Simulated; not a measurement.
# ZrO2: the cell at several levels of theory

Cell and atoms of ZrO2, database structure are relaxed in turn with PBE, r2SCAN and PBEsol.

Code: an electronic-structure code. PAW datasets, plane waves, zero pressure. The values are computed, spin-unpolarised, and not measurements.

## 1. The system as given

The symmetry is Pca2_1 (No. 29, orthorhombic); conventional cell a = 5.283 Å, b = 5.075 Å, c = 5.101 Å, 11.40 Å³ an atom. Near Zr stand 7 O at 2.04–2.27 Å; near O stand 4 Zr at 2.13–2.27 Å; near O stand 3 Zr at 2.04–2.16 Å.

Coordinates:

Space group Pca2_1 (No. 29). a = 5.283 Å, b = 5.075 Å, c = 5.101 Å, α = 90.00°, β = 90.00°, γ = 90.00°
```json
{"atom": "Zr", "site": "4a", "symmetry": "1", "x": "0.0303", "y": "0.7335", "z": "0.7491"}
{"atom": "O", "site": "4a", "symmetry": "1", "x": "0.2299", "y": "0.4633", "z": "0.5008"}
{"atom": "O", "site": "4a", "symmetry": "1", "x": "0.3650", "y": "0.9326", "z": "0.6061"}
```

## 2. Relaxation with PBE

input.yaml

```yaml
crystal:
  lattice:
    - [5.28340254, 0.0, 0.0]
    - [0.0, 5.07466648, 0.0]
    - [0.0, 0.0, 5.10110803]
  atoms:
    - { symbol: Zr, position: [0.03027406, 0.73353745, 0.74905537] }
    - { symbol: Zr, position: [0.53027406, 0.26646255, 0.74905537] }
    - { symbol: Zr, position: [0.96972594, 0.26646255, 0.24905537] }
    - { symbol: Zr, position: [0.46972594, 0.73353745, 0.24905537] }
    - { symbol: O, position: [0.2298769, 0.46329811, 0.50083504] }
    - { symbol: O, position: [0.36503085, 0.93263965, 0.60611058] }
    - { symbol: O, position: [0.86503085, 0.06736035, 0.60611058] }
    - { symbol: O, position: [0.7298769, 0.53670189, 0.50083504] }
    - { symbol: O, position: [0.13496915, 0.93263965, 0.10611058] }
    - { symbol: O, position: [0.7701231, 0.53670189, 0.00083504] }
    - { symbol: O, position: [0.63496915, 0.06736035, 0.10611058] }
    - { symbol: O, position: [0.2701231, 0.46329811, 0.00083504] }
kpoints:
  mp_grid: { grid: [4, 4, 4] }
hamiltonian:
  xc: pbe
scf:
  occupations: { method: fermi_dirac, width: 0.02 }
relax:
  f_tol: 0.005
  cell: {}
```

Log:

```text
Engine: dft, x86_64-unknown-linux-gnu
Pseudopotentials: kind: paw
Pseudopotential: Zr, paw, valence charge 12, recommended cutoff 420 eV (normal), Zr.paw
Pseudopotential: O, paw, valence charge 6, recommended cutoff 420 eV (normal), O.paw
Functional definition: PBE
  parameter kappa = 0.804
  parameter beta = 0.06672455060314922
  exchange = pbe_x(kappa = kappa, mu = beta*pi^2/3)
  correlation = pbe_c(beta = beta)
Crystal: 12 atoms, lattice volume = 136.768 Å³
Basis set: ecut = 420 eV, 2641 PW (Γ), exchange–correlation on 72×72×72 points (8 copies of the dense FFT grid, shifted against one another)
Bands: 60, of which v1, the nominal top of the filled ones, is band 48 counted from 1 (47 counted from 0)
Symmetry: 4 space group operations
Space group: Pca21 (ITA 29), of the structure as read, at distance tolerance 5.2e-5 Å
k-points: 27 of 64 (time reversal used)
Non-local potential: Zr, projectors of the file, l = 0: 3, l = 1: 2, l = 2: 2, l = 3: 2
Non-local potential: O, projectors of the file, l = 0: 2, l = 1: 2, l = 2: 1
PAW form: soft (Blöchl's): semilocal exchange-correlation on the pseudo side does not see the compensation charge
PAW one-centre angular grid: Zr, 590 points (default); XC on 64 Gauss nodes
PAW one-centre angular grid: O, 110 points (default); XC on 64 Gauss nodes
Initial density: superposition of atomic densities (neutral atoms: chi_scale 0, normalization atom), corrected by the library's trained network
Initial wavefunctions: pseudopotential atomic-orbital guess
Functional: x = pbe(κ = 0.804, μ = 0.2195149727645171), c = pbe(β = 0.06672455060314922)
SCF iter   1: F=—  HF=-21295.822142 eV  |F-HF|=—  |Δ(HF+E_count)|=         —  Δρ=4.23e-3  dr2=2.06e-2  ethr=1.77e-3  ⟨swp⟩=6.9  Hψ=6189  notcnv=0
preconditioner: auto → Resta (q_TF=auto, 2.572 Å⁻¹)  ε∞=4.2  [insulator: Δε(μ)=3.933 eV  Ē_g=16.645 eV  σ=0.020 eV  W_gap=1.00  n_scr=32 (ndim 8)  ℏωp=29.8 eV  f_vac=0.004  D(μ)=0.00/eV (n_scr^D=0)  ε∞_Penn≈4.2]
SCF iter   2: F=—  HF=-21295.819227 eV  |F-HF|=—  |Δ(HF+E_count)|=   2.92e-3  Δρ=2.23e-3  dr2=2.51e-3  ethr=2.15e-5  ⟨swp⟩=2.1  Hψ=3312  notcnv=0  defer=108
SCF iter   3: F=—  HF=-21295.819577 eV  |F-HF|=—  |Δ(HF+E_count)|=   3.50e-4  Δρ=1.06e-3  dr2=7.91e-4  ethr=2.61e-6  ⟨swp⟩=2.1  Hψ=2280  notcnv=0  defer=108
SCF iter   4: F=—  HF=-21295.819917 eV  |F-HF|=—  |Δ(HF+E_count)|=   3.40e-4  Δρ=4.76e-4  dr2=1.60e-4  ethr=8.24e-7  ⟨swp⟩=2.0  Hψ=2552  notcnv=0  defer=108
SCF iter   5: F=—  HF=-21295.819743 eV  |F-HF|=—  |Δ(HF+E_count)|=   1.75e-4  Δρ=1.03e-4  dr2=8.79e-6  ethr=1.66e-7  ⟨swp⟩=2.0  Hψ=2159  notcnv=0  defer=108
SCF iter   6: F=—  HF=-21295.820055 eV  |F-HF|=—  |Δ(HF+E_count)|=   3.13e-4  Δρ=2.11e-5  dr2=4.69e-7  ethr=9.15e-9  ⟨swp⟩=2.4  Hψ=2535  notcnv=0  defer=108
SCF iter   7: F=-21295.820055 eV  HF=-21295.820055 eV  |F-HF|=1.39e-8  |Δ(HF+E_count)|=   1.46e-8  Δρ=3.93e-6  dr2=1.01e-8  ethr=1.04e-10  ⟨swp⟩=4.0  Hψ=5404  notcnv=0
SCF 1 converged in 7 iterations: F = -21295.820055 eV  dr2 = 1.01e-8
relax step   1: F+E_penalty+E_count = -21295.82005514 eV  Δ(F+E_penalty+E_count) = +0.000e0 eV  max|allowed force component| = 3.916e-2 eV/Å  Δτ_max = 0.0000 Å  P = +3.559 GPa  Ω = 136.768 Å³  (7 SCF iters, dr2 threshold 1.00e-7 eV, accepted)
Crystal: 12 atoms, lattice volume = 139.334 Å³
Basis set: ecut = 420 eV, 2709 PW (Γ), exchange–correlation on 72×72×72 points (8 copies of the dense FFT grid, shifted against one another)
Initial density: handed on by an earlier stage of this run
Initial wavefunctions: those handed on with the density
iter 1 solved again at ethr=1.05e-5 eV; its pass at ethr=3.10e-3 eV (dr2=1.01e-2 eV) is discarded
SCF iter   1: F=—  HF=-21295.833559 eV  |F-HF|=—  |Δ(HF+E_count)|=         —  Δρ=2.96e-3  dr2=9.87e-3  ethr=1.05e-5  ⟨swp⟩=1.3  Hψ=7600  notcnv=0
preconditioner: auto → Resta (q_TF=auto, 2.564 Å⁻¹)  ε∞=4.2  [insulator: Δε(μ)=3.824 eV  Ē_g=16.523 eV  σ=0.020 eV  W_gap=1.00  n_scr=32 (ndim 8)  ℏωp=29.5 eV  f_vac=0.006  D(μ)=0.00/eV (n_scr^D=0)  ε∞_Penn≈4.2]
SCF iter   2: F=—  HF=-21295.831440 eV  |F-HF|=—  |Δ(HF+E_count)|=   2.12e-3  Δρ=9.92e-4  dr2=1.54e-3  ethr=1.03e-5  ⟨swp⟩=2.0  Hψ=2808  notcnv=0
SCF iter   3: F=—  HF=-21295.831321 eV  |F-HF|=—  |Δ(HF+E_count)|=   1.19e-4  Δρ=5.37e-4  dr2=4.91e-4  ethr=1.60e-6  ⟨swp⟩=2.1  Hψ=2078  notcnv=0
SCF iter   4: F=—  HF=-21295.831407 eV  |F-HF|=—  |Δ(HF+E_count)|=   8.60e-5  Δρ=1.16e-4  dr2=1.79e-5  ethr=5.11e-7  ⟨swp⟩=2.6  Hψ=2716  notcnv=0
SCF iter   5: F=-21295.831422 eV  HF=-21295.831422 eV  |F-HF|=2.10e-7  |Δ(HF+E_count)|=   1.53e-5  Δρ=2.97e-5  dr2=1.05e-6  ethr=1.25e-9  ⟨swp⟩=3.0  Hψ=5967  notcnv=0
SCF 2 converged in 5 iterations: F = -21295.831422 eV  dr2 = 1.05e-6
relax step   2: F+E_penalty+E_count = -21295.83142238 eV  Δ(F+E_penalty+E_count) = -1.137e-2 eV  max|allowed force component| = 4.017e-2 eV/Å  Δτ_max = 0.0045 Å  P = -0.854 GPa  Ω = 139.334 Å³  energy of the carried Pulay correction = -1.090e-2 eV  (5 SCF iters, dr2 threshold 1.20e-6 eV, accepted)
Crystal: 12 atoms, lattice volume = 138.898 Å³
Basis set: ecut = 420 eV, 2693 PW (Γ), exchange–correlation on 72×72×72 points (8 copies of the dense FFT grid, shifted against one another)
iter 1 solved again at ethr=3.71e-7 eV; its pass at ethr=3.10e-3 eV (dr2=3.56e-4 eV) is discarded
SCF iter   1: F=—  HF=-21295.835077 eV  |F-HF|=—  |Δ(HF+E_count)|=         —  Δρ=5.32e-4  dr2=3.08e-4  ethr=3.71e-7  ⟨swp⟩=2.2  Hψ=6835  notcnv=0
preconditioner: auto → Resta (q_TF=auto, 2.565 Å⁻¹)  ε∞=4.2  [insulator: Δε(μ)=3.842 eV  Ē_g=16.553 eV  σ=0.020 eV  W_gap=1.00  n_scr=32 (ndim 8)  ℏωp=29.6 eV  f_vac=0.003  D(μ)=0.00/eV (n_scr^D=0)  ε∞_Penn≈4.2]
SCF iter   2: F=—  HF=-21295.834911 eV  |F-HF|=—  |Δ(HF+E_count)|=   1.66e-4  Δρ=1.92e-4  dr2=5.58e-5  ethr=3.20e-7  ⟨swp⟩=2.0  Hψ=2475  notcnv=0
SCF iter   3: F=—  HF=-21295.834902 eV  |F-HF|=—  |Δ(HF+E_count)|=   9.73e-6  Δρ=1.05e-4  dr2=1.66e-5  ethr=5.82e-8  ⟨swp⟩=2.2  Hψ=2137  notcnv=0
SCF iter   4: F=-21295.834900 eV  HF=-21295.834900 eV  |F-HF|=3.08e-7  |Δ(HF+E_count)|=   1.85e-6  Δρ=2.01e-5  dr2=4.91e-7  ethr=1.25e-9  ⟨swp⟩=2.7  Hψ=6032  notcnv=0
SCF 3 converged in 4 iterations: F = -21295.834900 eV  dr2 = 4.91e-7
relax step   3: F+E_penalty+E_count = -21295.83490002 eV  Δ(F+E_penalty+E_count) = -3.478e-3 eV  max|allowed force component| = 3.102e-2 eV/Å  Δτ_max = 0.0017 Å  P = -0.076 GPa  Ω = 138.898 Å³  energy of the carried Pulay correction = -9.059e-3 eV  (4 SCF iters, dr2 threshold 1.20e-6 eV, accepted)
[... 12 lines left out ...]
relax step   4: F+E_penalty+E_count = -21295.83535968 eV  Δ(F+E_penalty+E_count) = -4.597e-4 eV  max|allowed force component| = 1.567e-2 eV/Å  Δτ_max = 0.0152 Å  P = -0.013 GPa  Ω = 139.070 Å³  energy of the carried Pulay correction = -9.787e-3 eV  (7 SCF iters, dr2 threshold 6.01e-8 eV, accepted)
[... 9 lines left out ...]
relax step   5: F+E_penalty+E_count = -21295.83538202 eV  Δ(F+E_penalty+E_count) = -2.234e-5 eV  max|allowed force component| = 2.841e-2 eV/Å  Δτ_max = 0.0018 Å  P = +0.018 GPa  Ω = 139.076 Å³  energy of the carried Pulay correction = -9.814e-3 eV  (5 SCF iters, dr2 threshold 3.03e-8 eV, accepted)
[... 7 lines left out ...]
relax step   6: F+E_penalty+E_count = -21295.83543367 eV  Δ(F+E_penalty+E_count) = -5.166e-5 eV  max|allowed force component| = 3.031e-3 eV/Å  Δτ_max = 0.0010 Å  P = -0.000 GPa  Ω = 139.076 Å³  energy of the carried Pulay correction = -9.811e-3 eV  (4 SCF iters, dr2 threshold 5.04e-8 eV, accepted)
[... 10 lines left out ...]
relax step   7: F+E_penalty+E_count = -21295.84652454 eV  Δ(F+E_penalty+E_count) = -1.109e-2 eV  max|allowed force component| = 3.349e-3 eV/Å  Δτ_max = 0.0000 Å  P = +0.138 GPa  Ω = 139.076 Å³  stress off target by 1.54e-1 GPa  SCF on the basis re-selected at this cell (its energy is not comparable with the rows above)  (7 SCF iters)
[... 9 lines left out ...]
relax step   8: F+E_penalty+E_count = -21295.84614462 eV  Δ(F+E_penalty+E_count) = +3.799e-4 eV  max|allowed force component| = 2.832e-4 eV/Å  Δτ_max = 0.0015 Å  P = +0.005 GPa  Ω = 139.178 Å³  energy of the carried Pulay correction = -4.310e-4 eV  (4 SCF iters, dr2 threshold 5.97e-8 eV, accepted)
iter 1 solved again at ethr=6.27e-9 eV; its pass at ethr=3.10e-3 eV (dr2=6.02e-6 eV) is discarded
SCF iter   1: F=—  HF=-21295.846675 eV  |F-HF|=—  |Δ(HF+E_count)|=         —  Δρ=2.98e-5  dr2=7.64e-8  ethr=6.27e-9  ⟨swp⟩=4.1  Hψ=11416  notcnv=0
SCF iter   2: F=—  HF=-21295.846525 eV  |F-HF|=—  |Δ(HF+E_count)|=   1.51e-4  Δρ=1.52e-5  dr2=2.77e-8  ethr=7.96e-11  ⟨swp⟩=2.0  Hψ=2913  notcnv=0
SCF iter   3: F=—  HF=-21295.846527 eV  |F-HF|=—  |Δ(HF+E_count)|=   2.56e-6  Δρ=5.44e-6  dr2=6.77e-9  ethr=2.89e-11  ⟨swp⟩=2.0  Hψ=2265  notcnv=0
SCF iter   4: F=—  HF=-21295.846527 eV  |F-HF|=—  |Δ(HF+E_count)|=   3.14e-7  Δρ=8.41e-7  dr2=4.28e-10  ethr=7.05e-12  ⟨swp⟩=2.0  Hψ=2347  notcnv=0
SCF iter   5: F=-21295.846527 eV  HF=-21295.846527 eV  |F-HF|=4.58e-10  |Δ(HF+E_count)|=   4.08e-9  Δρ=3.25e-7  dr2=9.04e-11  ethr=1.00e-12  ⟨swp⟩=5.0  Hψ=5538  notcnv=0
SCF 9 converged in 5 iterations: F = -21295.846527 eV  dr2 = 9.04e-11
relax step   9: F+E_penalty+E_count = -21295.84652742 eV  Δ(F+E_penalty+E_count) = -3.828e-4 eV  max|allowed force component| = 3.479e-4 eV/Å  Δτ_max = 0.0000 Å  P = +0.007 GPa  Ω = 139.178 Å³  stress off target by 7.92e-3 GPa  SCF on the basis re-selected at this cell (its energy is not comparable with the rows above)  (5 SCF iters)
basis re-selected at this cell: Δ(F+E_penalty+E_count) = -3.828e-4 eV, ΔP = +0.003 GPa vs the last step (what re-selecting the basis moved, of the pressure what is left beyond the Pulay correction that the steps carried, after the strain that the cell walked since its last selection, with what the two solves' SCF thresholds leave and, on support functions, any second-order correction that the steps lacked; it is no measure of the basis error at this ecutwfc). This SCF's stress stands 7.92e-3 GPa from its target on what of the cell is left free (relax.cell.stress_tol is 5.00e-2 GPa) and its largest allowed force component is 3.48e-4 eV/Å (relax.f_tol is 5.00e-3 eV/Å): within both
SCF converged after 5 iterations
Free energy (F): -21295.846527 eV
Harris-Foulkes:  -21295.846527 eV  (|F-HF|=4.58e-10)
Internal energy: -21295.846527 eV  (E = F + TS)
E sigma→0 (E₀):  -21295.846527 eV
Fermi energy:    12.738475 eV
--- Per-component energies (eV) ---
  E_band       = -337.304714
  E_kinetic    = 2744.205280
  E_local      = -4820.893413  (includes V_loc(G=0)·N_el)
  E_nonlocal   = 685.649880
  E_hartree    = 1590.864034
  E_xc         = -1245.659664
  E_vxc        = -1528.265806  (∫ρ·V_xc dr)
  E_paw        = -13075.280338  (= ΣΔE_a)
  E_vpaw       = -599.748909  (= ΣTr[D̂ρ^β])
  E_aug_tail   = 0.019833  (compensation charges beyond the density's cutoff)
  E_ewald      = -7174.752140
  E_smearing   = -0.000000  (= −TS)
  E_closure    = -0.000000  (closes the sum)
  Σ components = -21295.846527   (vs F -21295.846527, Δ=0.00e0)
--- Forces (eV/Å), atoms counted from 1 ---
  atom   1  Zr    -0.00002303    -0.00000656     0.00034754
  atom   2  Zr    -0.00002303     0.00000656     0.00034754
  atom   3  Zr     0.00002303     0.00000656     0.00034754
  atom   4  Zr     0.00002303    -0.00000656     0.00034754
  atom   5  O     -0.00020961     0.00005262    -0.00026434
  atom   6  O      0.00012065     0.00022026    -0.00008421
  atom   7  O      0.00012065    -0.00022026    -0.00008421
  atom   8  O     -0.00020961    -0.00005262    -0.00026434
  atom   9  O     -0.00012065     0.00022026    -0.00008421
  atom  10  O      0.00020961    -0.00005262    -0.00026434
  atom  11  O     -0.00012065    -0.00022026    -0.00008421
  atom  12  O      0.00020961     0.00005262    -0.00026434
  max |Σ_I F_I| component: 4.09e-6 eV/Å
--- Stress (GPa, compression-positive) ---
        0.007586       0.000000       0.000000
        0.000000       0.006765       0.000000
        0.000000       0.000000       0.007922
  P = ⅓ Tr σ = 0.0074 GPa (0.074 kbar)
--- Band table (eV; the first three rows and the last of 27) ---
  k-point 0: bands = ["-36.8707", "-36.8178", "-36.8160", "-36.8127", "-15.4059", "-15.4031", "-15.3750", "-15.0253", "-14.9547", "-14.9200", "-14.9164", "-14.8890", "-14.8724", "-14.7600", "-14.7421", "-14.7334", "-6.7988", "-5.7106", "-5.5841", "-5.5579", "-4.9108", "-4.9046", "-4.8849", "-4.6839", "5.7682", "5.8739", "5.9986", "6.3328", "6.5369", "6.5898", "7.8698", "7.8894", "8.0166", "8.0770", "8.4249", "8.5858", "8.8260", "8.9101", "9.0083", "9.3482", "9.3773", "9.6474", "9.7484", "9.8967", "10.0552", "10.5591", "10.6925", "10.8140", "15.1704", "15.1758", "15.4098", "15.6519", "15.6610", "15.9440", "16.1557", "16.4218", "16.6398", "16.9727", "17.0137", "17.0599"]
  k-point 1: bands = ["-36.8622", "-36.8212", "-36.8175", "-36.8162", "-15.3404", "-15.3338", "-15.3290", "-15.0883", "-14.9827", "-14.9374", "-14.9304", "-14.8982", "-14.8432", "-14.8099", "-14.7830", "-14.7628", "-6.5494", "-5.6839", "-5.5783", "-5.5661", "-5.0752", "-4.8918", "-4.8817", "-4.7859", "5.8932", "6.0290", "6.3039", "6.4667", "6.6734", "7.1007", "7.5114", "7.5220", "7.8030", "8.1108", "8.1367", "8.6237", "8.6707", "8.7423", "8.9571", "9.2341", "9.3883", "9.5229", "9.8125", "9.9599", "10.0730", "10.4922", "10.6166", "10.6868", "14.8954", "15.1932", "15.2871", "15.5277", "15.8995", "16.0657", "16.1424", "16.1482", "16.9044", "17.1868", "17.1911", "17.2462"]
  k-point 2: bands = ["-36.8417", "-36.8417", "-36.8168", "-36.8168", "-15.2238", "-15.2238", "-15.2127", "-15.2127", "-15.0592", "-15.0592", "-14.9122", "-14.9122", "-14.8265", "-14.8265", "-14.8060", "-14.8060", "-5.9674", "-5.9674", "-5.6274", "-5.6274", "-5.0203", "-5.0203", "-4.8793", "-4.8793", "6.1473", "6.1473", "6.9617", "6.9617", "6.9678", "6.9678", "7.2483", "7.2483", "7.5431", "7.5431", "8.4579", "8.4579", "8.4735", "8.4735", "8.9845", "8.9845", "9.1816", "9.1816", "9.9780", "9.9780", "10.4480", "10.4480", "10.5610", "10.5610", "14.8158", "14.8158", "15.3200", "15.3200", "16.1390", "16.1390", "16.1900", "16.1900", "17.1720", "17.1720", "17.3099", "17.3099"]
  k-point 26: bands = ["-36.8292", "-36.8292", "-36.8292", "-36.8292", "-15.3773", "-15.3773", "-15.3773", "-15.3773", "-14.8399", "-14.8399", "-14.8399", "-14.8399", "-14.7917", "-14.7917", "-14.7917", "-14.7917", "-5.9435", "-5.9435", "-5.9435", "-5.9435", "-4.8130", "-4.8130", "-4.8130", "-4.8130", "6.8564", "6.8564", "6.8564", "6.8564", "7.0630", "7.0630", "7.0630", "7.0630", "8.1957", "8.1957", "8.1957", "8.1957", "8.8135", "8.8135", "8.8135", "8.8135", "9.4129", "9.4129", "9.4129", "9.4129", "9.9986", "9.9986", "9.9986", "9.9986", "14.8693", "14.8693", "14.8693", "14.8693", "15.8305", "15.8305", "15.8305", "15.8305", "16.7574", "16.7574", "16.7574", "16.7574"]
--- Relaxed structure (7 steps of the walk, 7 accepted, 2 SCFs on fresh bases) ---
  F+E_penalty+E_count = -21295.84652742 eV   max|allowed force component| = 3.479e-4 eV/Å   (the final SCF, on the basis selected at the relaxed cell)
  cell:  # Å, volume = 139.1785 Å³
    - [5.323796010426842, 0.0, 0.0]
    - [0.0, 5.098129533597442, 0.0]
    - [0.0, 0.0, 5.127903341235486]
  atoms:
    - { symbol: Zr, position: [0.030605422792971834, 0.7342344691521446, 0.7498984643406347] }
    - { symbol: Zr, position: [0.5306054227929718, 0.2657655308478556, 0.7498984643406347] }
    - { symbol: Zr, position: [0.9693945772070282, 0.2657655308478556, 0.24989846434063456] }
    - { symbol: Zr, position: [0.46939457720702804, 0.7342344691521446, 0.24989846434063456] }
    - { symbol: O, position: [0.226003722960455, 0.46539528054658086, 0.5014911230101228] }
    - { symbol: O, position: [0.3644663818295842, 0.9349518124954728, 0.6046114026492426] }
    - { symbol: O, position: [0.8644663818295841, 0.06504818750452722, 0.6046114026492426] }
    - { symbol: O, position: [0.7260037229604549, 0.5346047194534191, 0.5014911230101228] }
    - { symbol: O, position: [0.13553361817041581, 0.9349518124954728, 0.10461140264924264] }
    - { symbol: O, position: [0.7739962770395449, 0.5346047194534191, 0.0014911230101227406] }
    - { symbol: O, position: [0.6355336181704158, 0.06504818750452722, 0.10461140264924264] }
    - { symbol: O, position: [0.273996277039545, 0.46539528054658086, 0.0014911230101227406] }
```

Run time: 12 s. Hardware: 1 × NVIDIA H100 80GB HBM3 with 2 threads of AMD EPYC 7R13 (Zen 3), shared host; peak host memory 1.2 GiB.

The path of the relaxation:

```tsv
step	energy change (meV/atom)	largest force (eV/Å)	pressure (GPa)	volume (Å³/atom)
1	0.0	0.0392	3.56	11.397
2	-0.9	0.0402	-0.85	11.611
3	-1.2	0.0310	-0.08	11.575
4	-1.3	0.0157	-0.01	11.589
5	-1.3	0.0284	0.02	11.590
6	-1.3	0.0030	0.00	11.590
7	-2.2	0.0033	0.14	11.590
8	-2.2	0.0003	0.00	11.598
9	-2.2	0.0003	0.01	11.598
```

Step 7 solves the same cell on a plane-wave basis chosen anew, so the energy can jump there without a move.

The table lists every geometry solved, with passes on a fresh basis, whose energies don't compare exactly with the rows above.

|  | before | after | change |
| --- | --- | --- | --- |
| a (Å) | 5.283 | 5.324 | +0.76 % |
| b (Å) | 5.075 | 5.098 | +0.46 % |
| c (Å) | 5.101 | 5.128 | +0.53 % |
| volume (Å³/atom) | 11.397 | 11.598 | +1.76 % |
| shortest distance (Å) | 2.041 | 2.045 | +0.22 % |
| space group | Pca2_1 | Pca2_1 | same |

[end of part 1 of 3]
